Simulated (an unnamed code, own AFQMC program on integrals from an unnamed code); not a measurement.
# CrO+ (doublet): AFQMC on the coupled-cluster ladder at distance Cr1–O2 = 1.353 Å, def2-TZVP

How near does AFQMC come to the top of the ladder for CrO+ (doublet)?

Method: def2-TZVP, frozen cores; program: unnamed code, Gaussian basis, and an in-house AFQMC program on its integrals; all values are calculated.

The runs, in order: PBE (unrestricted); CCSD(T) on ROHF; r2SCAN (unrestricted); CCSDT(Q) on ROHF; PBE0 (unrestricted); B3LYP (unrestricted); wB97M-V (unrestricted); B2PLYP (unrestricted); Phaseless AFQMC, CISD trial on ROHF; Phaseless AFQMC, single-determinant trial on ROHF; CCSD(T) on UHF; CCSDT(Q) on UHF; Phaseless AFQMC, CISD trial on UHF; Phaseless AFQMC, single-determinant trial on UHF.

21 further runs of the same task are left out: 2 for a known fault of the program, 13 that didn't finish, 6 set aside as unsound or not needed.

### 1 The geometry

The geometry derives from a PBE0/def2-TZVP stationary point (not a proven minimum). One bond is set to the value named and the two fragments are kept rigid.

2 atoms, charge 1, spin multiplicity 2.

Atoms are counted from 1 here; the program's logs count them from 0.

Bond lengths: Cr1–O2 1.353 Å.

Geometry (Å):

```xyz
2
charge 1, multiplicity 2
Cr    0.0000    0.0000    0.0000
O     0.0000    0.0000    1.3530
```

### 2 PBE (unrestricted)

in.yaml reads:

```yaml
crystal:
  periodic: [false, false, false]
  atoms:
    - {symbol: Cr, position_ang: [0.000000, 0.000000, 0.000000]}
    - {symbol: O, position_ang: [0.000000, 0.000000, 1.353000]}
basis:
  gaussian: {orbitals: def2-TZVP}
total_charge: 1
magnetization: {spin_polarized: true, initial_magnetization: 1}
hamiltonian: {xc: {name: PBE}}
output: {orbitals: {seedname: orbitals}}
```

Run with:

```
$ dft run in.yaml --threads 1 --pin off --events-out ev --progress --plain --max-ram 5632MiB --backend cpu
```

What it wrote:

```text
Functional definition: PBE
  name "PBE"
  cite "Perdew, Burke & Ernzerhof, Phys. Rev. Lett. 77, 3865 (1996) doi:10.1103/PhysRevLett.77.3865"
  parent pbe
  parameter kappa = 0.804
  parameter beta = 0.06672455060314922
  exchange = pbe_x(kappa = kappa, mu = beta*pi^2/3)
  correlation = pbe_c(beta = beta)
580 factors; their error is unknown
mean field evaluation 1: about -30432.4590 eV, gradient 7.9e1 eV
mean field evaluation 2: about -30327.7472 eV, gradient 1.5e2 eV
mean field evaluation 4: about -30448.6274 eV, gradient 2.6e1 eV
mean field evaluation 8: about -30450.4049 eV, gradient 2.1e0 eV
mean field evaluation 16: about -30450.4040 eV, gradient 1.9e-3 eV
mean field evaluation 32: about -30432.4590 eV, gradient 7.9e1 eV
mean field evaluation 64: about -30449.9634 eV, gradient 1.2e0 eV
mean field evaluation 96: about -30450.5414 eV, gradient 1.9e-6 eV
mean field evaluation 128: about -30450.4602 eV, gradient 2.0e0 eV
mean field evaluation 160: about -30449.7746 eV, gradient 1.4e0 eV
mean field evaluation 192: about -30450.5414 eV, gradient 8.0e-6 eV
mean field -30450.54142672 eV, -1119.0367573138 hartree, gradient 8.0e-6 eV, S^2 1.289311; 11 other end points of the search recorded, 0 dependent functions left out
reference -30450.54146825 eV, -1119.0367588399 hartree; 16, 15 occupied and 60, 61 virtual orbitals, 580 factors
Total energy: -30450.54146825 eV, -1119.0367588399 hartree
```

It took 15 s on 1 thread of AMD EPYC 7R13 (Zen 3), shared host; peak memory 0.72 GiB.

From the report: ⟨S²⟩ of the determinant 1.289 (pure doublet: 0.75). The determinant is far from a pure spin state, so its energy mixes those of several spin states (harmless only where they are near-degenerate, as at dissociation).

### 3 CCSD(T) on ROHF

in.yaml reads:

```yaml
crystal:
  periodic: [false, false, false]
  atoms:
    - {symbol: Cr, position_ang: [0.000000, 0.000000, 0.000000]}
    - {symbol: O, position_ang: [0.000000, 0.000000, 1.353000]}
basis:
  gaussian: {orbitals: def2-TZVP}
total_charge: 1
magnetization: {spin_polarized: false, initial_magnetization: 1}
correlation: {method: ccsd_t, electrons: outside_noble_gas, hamiltonian_folder: ham}
```

Run with:

```
$ dft run in.yaml --threads 1 --pin off --events-out ev --progress --plain --max-ram 16896MiB --backend cuda --devices 0, --max-vram 18GiB
```

What it wrote (excerpt; [...] marks lines left out):

```text
Functional definition: HF
  name "HF"
  cite "Fock, Z. Phys. 61, 126 (1930) doi:10.1007/BF01340294"
  parent pbe
[...]
636 factors; integrals over basis functions are off by at most 6.7e-4 eV
[...]
mean field -30415.16197806 eV, -1117.7365865565 hartree, gradient 2.2e-6 eV, S^2 0.750000; 16 other end points of the search recorded, 0 dependent functions left out
[...]
determinant -30415.16197806 eV, -1117.7365865565 hartree, with singles and doubles -30426.40344092 eV, -1118.1497026967 hartree
determinant -30414.30522032 eV, -1117.7051012903 hartree, with singles and doubles -30425.09253658 eV, -1118.1015278510 hartree
determinant -30414.28058546 eV, -1117.7041959759 hartree, with singles and doubles -30425.08524976 eV, -1118.1012600652 hartree
determinant -30413.76745624 eV, -1117.6853388247 hartree, with singles and doubles -30425.05908051 eV, -1118.1002983629 hartree
determinant -30412.03190917 eV, -1117.6215586465 hartree, with singles and doubles -30422.80843622 eV, -1118.0175887109 hartree
determinant -30412.02536770 eV, -1117.6213182517 hartree, with singles and doubles -30422.83762353 eV, -1118.0186613246 hartree
unrestricted determinant -30415.65875951 eV, -1117.7548429379 hartree, S^2 1.5652
10 core orbitals not correlated: weight in the atoms' cores, before any rotation towards them, 0.976 or more for the frozen orbitals, at most 0.018 for the correlated occupied ones
reference -30415.16197806 eV, -1117.7365865565 hartree; 6, 5 occupied and 60, 61 virtual orbitals, 636 factors
second order -12.01192643 eV of doubles, -0.00906080 eV of singles
cycle   1  -11.15971536 eV  change   -7.8e-1 eV  update   2.7e-2
[...]
cycle  15  -11.21163903 eV  change   -8.9e-6 eV  update   7.6e-6
perturbative correction -0.85644639 eV, -0.0314738242 hartree
Total energy: -30427.23006347 eV, -1118.1800805154 hartree
```

Wall time 26 s (1 × NVIDIA H100 80GB HBM3 with 1 thread of AMD EPYC 7R13 (Zen 3), shared host); peak host memory 0.84 GiB.

From the report: correlation -12.0681 eV; T1 0.044; largest double amplitude 0.04.

This run also writes the integrals to the folder ham.

### 4 r2SCAN (unrestricted)

in.yaml reads:

```yaml
crystal:
  periodic: [false, false, false]
  atoms:
    - {symbol: Cr, position_ang: [0.000000, 0.000000, 0.000000]}
    - {symbol: O, position_ang: [0.000000, 0.000000, 1.353000]}
basis:
  gaussian: {orbitals: def2-TZVP}
total_charge: 1
magnetization: {spin_polarized: true, initial_magnetization: 1}
hamiltonian: {xc: {name: r2SCAN}}
```

Run with:

```
$ dft run in.yaml --threads 1 --pin off --events-out ev --progress --plain --max-ram 5632MiB --backend cpu
```

What it wrote (excerpt; [...] marks lines left out):

```text
Functional definition: r2SCAN
  name "r2SCAN"
  cite "Furness, Kaplan, Ning, Perdew & Sun, J. Phys. Chem. Lett. 11, 8208 (2020) doi:10.1021/acs.jpclett.0c02405"
  cite "Furness, Kaplan, Ning, Perdew & Sun, J. Phys. Chem. Lett. 11, 9248 (2020) doi:10.1021/acs.jpclett.0c03077"
  parent r2scan
[...]
580 factors; their error is unknown
[...]
mean field -30456.74975529 eV, -1119.2649091805 hartree, gradient 9.4e-6 eV, S^2 1.361021; 17 other end points of the search recorded, 0 dependent functions left out
reference -30456.74976711 eV, -1119.2649096150 hartree; 16, 15 occupied and 60, 61 virtual orbitals, 580 factors
Total energy: -30456.74976711 eV, -1119.2649096150 hartree
```

Wall time 34 s (1 thread of AMD EPYC 7R13 (Zen 3), shared host); peak memory 0.72 GiB.

From the report: ⟨S²⟩ of the determinant 1.361 (pure doublet: 0.75). The determinant is far from a pure spin state, so its energy mixes those of several spin states (harmless only where they are near-degenerate, as at dissociation).

### 5 CCSDT(Q) on ROHF

Edit in.yaml of step 4 so:

```diff
@@ -8,3 +8,3 @@
 total_charge: 1
-magnetization: {spin_polarized: true, initial_magnetization: 1}
-hamiltonian: {xc: {name: r2SCAN}}
+magnetization: {spin_polarized: false, initial_magnetization: 1}
+correlation: {method: ccsdt_q, electrons: outside_noble_gas}
```

Run with:

```
$ dft run in.yaml --threads 1 --pin off --events-out ev --progress --plain --max-ram 16896MiB --backend cuda --devices 0, --max-vram 18GiB
```

What it wrote (excerpt; [...] marks lines left out):

```text
Functional definition: HF
  name "HF"
  cite "Fock, Z. Phys. 61, 126 (1930) doi:10.1007/BF01340294"
  parent pbe
[...]
1087 factors; integrals over basis functions are off by at most 2.0e-7 eV
[...]
mean field -30415.16200223 eV, -1117.7365874445 hartree, gradient 2.0e-6 eV, S^2 0.750000; 16 other end points of the search recorded, 0 dependent functions left out
[...]
determinant -30415.16200223 eV, -1117.7365874445 hartree, with singles and doubles -30426.40332987 eV, -1118.1496986159 hartree
determinant -30414.30524022 eV, -1117.7051020214 hartree, with singles and doubles -30425.09256701 eV, -1118.1015289692 hartree
determinant -30414.28060555 eV, -1117.7041967141 hartree, with singles and doubles -30425.08528707 eV, -1118.1012614363 hartree
determinant -30413.76747529 eV, -1117.6853395248 hartree, with singles and doubles -30425.05904932 eV, -1118.1002972167 hartree
determinant -30412.03192320 eV, -1117.6215591621 hartree, with singles and doubles -30422.80849313 eV, -1118.0175908021 hartree
determinant -30412.02538201 eV, -1117.6213187778 hartree, with singles and doubles -30422.83855597 eV, -1118.0186955911 hartree
unrestricted determinant -30415.65878200 eV, -1117.7548437645 hartree, S^2 1.5652
10 core orbitals not correlated: weight in the atoms' cores, before any rotation towards them, 0.976 or more for the frozen orbitals, at most 0.018 for the correlated occupied ones
reference -30415.16200223 eV, -1117.7365874445 hartree; 6, 5 occupied and 60, 61 virtual orbitals, 1087 factors
second order -12.01193986 eV of doubles, -0.00906075 eV of singles
cycle   1  -9.86806026 eV  change     2.2e0 eV  update   2.5e-1
[...]
cycle  29  -12.07381817 eV  change   -8.0e-8 eV  update   1.1e-6
perturbative correction 0.04350151 eV, 0.0015986509 hartree
Total energy: -30427.19231889 eV, -1118.1786934276 hartree
```

It took 33 s on 1 × NVIDIA H100 80GB HBM3 with 1 thread of AMD EPYC 7R13 (Zen 3), shared host; peak host memory 0.88 GiB.

From the report: correlation -12.0303 eV; T1 0.043; largest double amplitude 0.06.

### 6 PBE0 (unrestricted)

in.yaml reads:

```yaml
crystal:
  periodic: [false, false, false]
  atoms:
    - {symbol: Cr, position_ang: [0.000000, 0.000000, 0.000000]}
    - {symbol: O, position_ang: [0.000000, 0.000000, 1.353000]}
basis:
  gaussian: {orbitals: def2-TZVP}
total_charge: 1
magnetization: {spin_polarized: true, initial_magnetization: 1}
hamiltonian: {xc: {name: PBE0}}
output: {orbitals: {seedname: orbitals}}
```

Run with:

```
$ dft run in.yaml --threads 1 --pin off --events-out ev --progress --plain --max-ram 5632MiB --backend cpu
```

What it wrote (excerpt; [...] marks lines left out):

```text
Functional definition: PBE0
  name "PBE0"
  cite "Adamo & Barone, J. Chem. Phys. 110, 6158 (1999) doi:10.1063/1.478522"
  cite "Perdew, Burke & Ernzerhof, Phys. Rev. Lett. 77, 3865 (1996) doi:10.1103/PhysRevLett.77.3865"
  parent pbe
[...]
640 factors; their error is unknown
[...]
mean field -30450.19800601 eV, -1119.0241368354 hartree, gradient 7.3e-6 eV, S^2 1.223676; 13 other end points of the search recorded, 0 dependent functions left out
reference -30450.19802699 eV, -1119.0241376064 hartree; 16, 15 occupied and 60, 61 virtual orbitals, 640 factors
Total energy: -30450.19802699 eV, -1119.0241376064 hartree
```

Wall time 21 s (1 thread of AMD EPYC 7R13 (Zen 3), shared host); peak memory 0.72 GiB.

From the report: ⟨S²⟩ of the determinant 1.224 (pure doublet: 0.75).

### 7 B3LYP (unrestricted)

Edit in.yaml of step 6 so:

```diff
@@ -9,3 +9,2 @@
 magnetization: {spin_polarized: true, initial_magnetization: 1}
-hamiltonian: {xc: {name: PBE0}}
-output: {orbitals: {seedname: orbitals}}
+hamiltonian: {xc: {name: B3LYP}}
```

The command is unchanged.

What it wrote (excerpt; [...] marks lines left out):

```text
Functional definition: B3LYP
  name "B3LYP"
  cite "Stephens, Devlin, Chabalowski & Frisch, J. Phys. Chem. 98, 11623 (1994) doi:10.1021/j100096a001"
  cite "Becke, Phys. Rev. A 38, 3098 (1988) doi:10.1103/PhysRevA.38.3098"
  cite "Lee, Yang & Parr, Phys. Rev. B 37, 785 (1988) doi:10.1103/PhysRevB.37.785"
  cite "Vosko, Wilk & Nusair, Can. J. Phys. 58, 1200 (1980) doi:10.1139/p80-159"
[...]
637 factors; their error is unknown
[...]
mean field -30458.74908009 eV, -1119.3383830118 hartree, gradient 1.6e-6 eV, S^2 1.144465; 11 other end points of the search recorded, 0 dependent functions left out
reference -30458.74925352 eV, -1119.3383893851 hartree; 16, 15 occupied and 60, 61 virtual orbitals, 637 factors
Total energy: -30458.74925352 eV, -1119.3383893851 hartree
```

Wall time 28 s (1 thread of AMD EPYC 7R13 (Zen 3), shared host); peak memory 1.6 GiB.

From the report: ⟨S²⟩ of the determinant 1.144 (pure doublet: 0.75).

### 8 wB97M-V (unrestricted)

Edit in.yaml of step 7 so:

```diff
@@ -9,2 +9,3 @@
 magnetization: {spin_polarized: true, initial_magnetization: 1}
-hamiltonian: {xc: {name: B3LYP}}
+hamiltonian: {xc: {name: wB97M-V}}
+output: {orbitals: {seedname: orbitals}}
```

The command is unchanged.

What it wrote (excerpt; [...] marks lines left out):

```text
Functional definition: wB97M-V
  name "wB97M-V"
  cite "Mardirossian & Head-Gordon, J. Chem. Phys. 144, 214110 (2016) doi:10.1063/1.4952647"
  cite "Becke, J. Chem. Phys. 107, 8554 (1997) doi:10.1063/1.475007"
  cite "Vydrov & Van Voorhis, J. Chem. Phys. 133, 244103 (2010) doi:10.1063/1.3521275"
  # Of w^i u^j: cxij and so on, Table III.
[...]
  gx(w, u) = 1 - cx + cx01*u + cx10*w
  gss(w, u) = css00 + css04*u^4 + css10*w + css20*w^2 + css43*w^4*u^3
  gos(w, u) = cos00 + cos10*w + (cos20 + cos21*u)*w^2 + (cos60 + cos61*u)*w^6
[...]
      + integral(e_c_pw_mod_opposite_spin*gos(b97_w_opposite, b97_u_opposite)) + vv10(b, c)
610 factors; their error is unknown
121 factors; integrals over basis functions are off by at most 2.7e-4 eV
[...]
mean field -30455.83637259 eV, -1119.2313429855 hartree, gradient 5.7e-6 eV, S^2 0.897929; 7 other end points of the search recorded, 0 dependent functions left out
reference -30455.83641061 eV, -1119.2313443826 hartree; 16, 15 occupied and 60, 61 virtual orbitals, 610 factors
Total energy: -30455.83641061 eV, -1119.2313443826 hartree
```

Run time: 40 s. Hardware: 1 thread of AMD EPYC 7R13 (Zen 3), shared host; peak memory 1.6 GiB.

From the report: ⟨S²⟩ of the determinant 0.898 (pure doublet: 0.75).

### 9 B2PLYP (unrestricted)

Edit in.yaml of step 8 so:

```diff
@@ -9,3 +9,3 @@
 magnetization: {spin_polarized: true, initial_magnetization: 1}
-hamiltonian: {xc: {name: wB97M-V}}
-output: {orbitals: {seedname: orbitals}}
+hamiltonian: {xc: {name: B2PLYP}}
+correlation: {electrons: outside_noble_gas}
```

The command is unchanged.

What it wrote (excerpt; [...] marks lines left out):

```text
Functional definition: B2PLYP
  name "B2PLYP"
  cite "Grimme, J. Chem. Phys. 124, 034108 (2006) doi:10.1063/1.2148954"
  cite "Becke, Phys. Rev. A 38, 3098 (1988) doi:10.1103/PhysRevA.38.3098"
  cite "Lee, Yang & Parr, Phys. Rev. B 37, 785 (1988) doi:10.1103/PhysRevB.37.785"
[...]
636 factors; integrals over basis functions are off by at most 6.7e-4 eV
[...]
mean field -30445.48704091 eV, -1118.8510120610 hartree, gradient 1.9e-10 eV, S^2 1.329372; 15 other end points of the search recorded, 0 dependent functions left out
10 core orbitals not correlated: weight in the atoms' cores, before any rotation towards them, 0.979 or more for the frozen orbitals, at most 0.017 for the correlated occupied ones
reference -30445.48713882 eV, -1118.8510156592 hartree; 6, 5 occupied and 60, 61 virtual orbitals, 636 factors
second order -15.83521235 eV of doubles, -0.00000000 eV of singles
Total energy: -30449.76264615 eV, -1119.0081376557 hartree
```

Run time: 93 s. Hardware: 1 thread of AMD EPYC 7R13 (Zen 3), shared host; peak memory 1.6 GiB.

From the report: ⟨S²⟩ of the determinant 1.329 (pure doublet: 0.75). The determinant is far from a pure spin state, so its energy mixes those of several spin states (harmless only where they are near-degenerate, as at dissociation).

### 10 Phaseless AFQMC, CISD trial on ROHF

It reads the integrals that the CCSD(T) run on this determinant wrote.

Run with:

```
$ afqmc ham --method phaseless --trial cisd --walkers 3700 --populations 20 --least-time 60 --time-step 0.005 --steps-per-block 50 --equilibration-blocks 40 --max-blocks 4000 --target-error 0.0002 --factor-cut 1e-05 --start spin_pure --seed 5555 --release-times 0.24,0.6,1.2,2,3,4.2 --release-step 0.04 --release-every 3 --taylor-order 6
```

What it wrote:

```text
orbitals 66  electrons 6 5  factors 529 of 636
reference energy -1117.73658656 Eh
CCSD correlation -0.41202017 Eh in 17 cycles, weight of the determinant in the CISD state 0.8448
energy of the start -1118.148605 Eh
 block  time / (1/Eh)  mean weight  energy / Eh
     1     0.250  1.0002  -1118.150921
     2     0.500  0.9994  -1118.161825
     3     0.750  0.9999  -1118.167444
     4     1.000  0.9999  -1118.168779
     5     1.250  1.0002  -1118.173873
     6     1.500  1.0004  -1118.176662
     7     1.750  1.0001  -1118.178245
     8     2.000  0.9998  -1118.175279
     9     2.250  1.0003  -1118.176897
    10     2.500  1.0001  -1118.184890
    13     3.250  1.0002  -1118.180295
    17     4.250  0.9998  -1118.179910
    21     5.250  0.9996  -1118.183438
    25     6.250  1.0004  -1118.179048
    29     7.250  1.0000  -1118.178881
    33     8.250  0.9998  -1118.183015
    37     9.250  0.9996  -1118.181542
    41    10.250  0.9999  -1118.176264
    45    11.250  0.9997  -1118.181424
    49    12.250  0.9995  -1118.178811
    53    13.250  1.0002  -1118.179193
    57    14.250  0.9998  -1118.181781
    61    15.250  0.9999  -1118.177974
    65    16.250  0.9999  -1118.176105
    69    17.250  1.0000  -1118.179621
    73    18.250  0.9998  -1118.180639
    77    19.250  1.0000  -1118.179811
    81    20.250  0.9997  -1118.180558
    85    21.250  1.0001  -1118.180436
    89    22.250  0.9998  -1118.187725
    93    23.250  0.9994  -1118.182688
    97    24.250  1.0005  -1118.179819
   101    25.250  0.9996  -1118.176911
   105    26.250  1.0003  -1118.179647
   109    27.250  0.9998  -1118.179134
   113    28.250  0.9992  -1118.179471
   117    29.250  0.9997  -1118.182277
   121    30.250  0.9994  -1118.182147
   125    31.250  0.9998  -1118.179978
   129    32.250  1.0002  -1118.180128
   133    33.250  1.0003  -1118.178987
   137    34.250  1.0002  -1118.181654
   141    35.250  1.0000  -1118.182155
   145    36.250  0.9999  -1118.184320
   149    37.250  1.0003  -1118.179180
   153    38.250  1.0004  -1118.180486
   157    39.250  0.9998  -1118.181805
   161    40.250  0.9998  -1118.180399
   165    41.250  1.0004  -1118.181478
   169    42.250  0.9994  -1118.183337
   173    43.250  0.9997  -1118.180823
   177    44.250  0.9999  -1118.181038
   181    45.250  0.9999  -1118.178324
error from the spread of 20 populations
released: time / (1/Eh)  energy / Eh  error  mean overlap
  0.24  -1118.182009  0.000699  0.9985
  0.60  -1118.181712  0.000342  0.9946
  1.20  -1118.182329  0.000392  0.9882
  2.00  -1118.183423  0.000746  0.9728
  3.00  -1118.182880  0.001065  0.9649
  4.20  -1118.186894  0.002549  0.9410
energy -1118.180471 +/- 0.000389 Eh
```

Energy -30427.2407 ± 0.0106 eV. Caveats: constraint bias not in the error; error above the target.

### 11 Phaseless AFQMC, single-determinant trial on ROHF

It reads the integrals that the CCSD(T) run on this determinant wrote.

Run with:

```
$ afqmc ham --method phaseless --trial hf --walkers 3700 --populations 20 --least-time 40 --time-step 0.005 --steps-per-block 20 --equilibration-blocks 160 --max-blocks 4000 --target-error 0.001 --factor-cut 1e-05 --start spin_pure --seed 4969 --taylor-order 6
```

What it wrote:

```text
orbitals 66  electrons 6 5  factors 529 of 636
reference energy -1117.73658656 Eh
CCSD correlation -0.41202017 Eh in 17 cycles, weight of the determinant in the CISD state 0.8448
energy of the start -1117.736587 Eh
 block  time / (1/Eh)  mean weight  energy / Eh
     1     0.100  1.0024  -1117.883137
     2     0.200  1.0035  -1117.966443
     3     0.300  1.0029  -1118.015619
     4     0.400  1.0035  -1118.051935
     5     0.500  1.0024  -1118.078740
     6     0.600  1.0019  -1118.094201
     7     0.700  1.0013  -1118.101839
     8     0.800  1.0008  -1118.115677
     9     0.900  1.0009  -1118.127747
    10     1.000  1.0015  -1118.134665
    11     1.100  1.0002  -1118.132117
    21     2.100  0.9996  -1118.172121
    31     3.100  1.0001  -1118.187593
    41     4.100  1.0000  -1118.187658
    51     5.100  1.0011  -1118.186959
    61     6.100  1.0000  -1118.190372
    71     7.100  1.0001  -1118.205733
    81     8.100  1.0004  -1118.193902
    91     9.100  0.9998  -1118.223350
   101    10.100  1.0003  -1118.195041
   111    11.100  1.0006  -1118.189983
   121    12.100  1.0004  -1118.187809
   131    13.100  1.0005  -1118.191704
   141    14.100  1.0000  -1118.186594
   151    15.100  1.0009  -1118.187559
   161    16.100  0.9999  -1118.174918
   171    17.100  0.9994  -1118.188566
   181    18.100  0.9994  -1118.191671
   191    19.100  1.0005  -1118.198133
   201    20.100  1.0001  -1118.175219
   211    21.100  1.0000  -1118.179648
   221    22.100  0.9990  -1118.187593
   231    23.100  0.9998  -1118.195851
   241    24.100  0.9997  -1118.185486
   251    25.100  0.9993  -1118.184682
   261    26.100  1.0006  -1118.176570
   271    27.100  1.0005  -1118.183640
   281    28.100  0.9996  -1118.181436
   291    29.100  1.0002  -1118.184423
   301    30.100  0.9994  -1118.178124
   311    31.100  0.9998  -1118.171212
   321    32.100  1.0000  -1118.188259
   331    33.100  0.9995  -1118.179132
   341    34.100  1.0011  -1118.189794
   351    35.100  0.9995  -1118.173217
   361    36.100  1.0008  -1118.185591
   371    37.100  1.0003  -1118.184190
   381    38.100  1.0001  -1118.194006
   391    39.100  1.0010  -1118.190179
   401    40.100  0.9996  -1118.177147
error from the spread of 20 populations
energy -1118.185975 +/- 0.002055 Eh
```

Hardware: 1 × NVIDIA H100 80GB HBM3 with 2 threads of AMD EPYC 7R13 (Zen 3), shared host.

Energy -30427.3905 ± 0.0559 eV. Caveats: constraint bias not in the error; error above the target.

(Continued in part 2 of 2.)
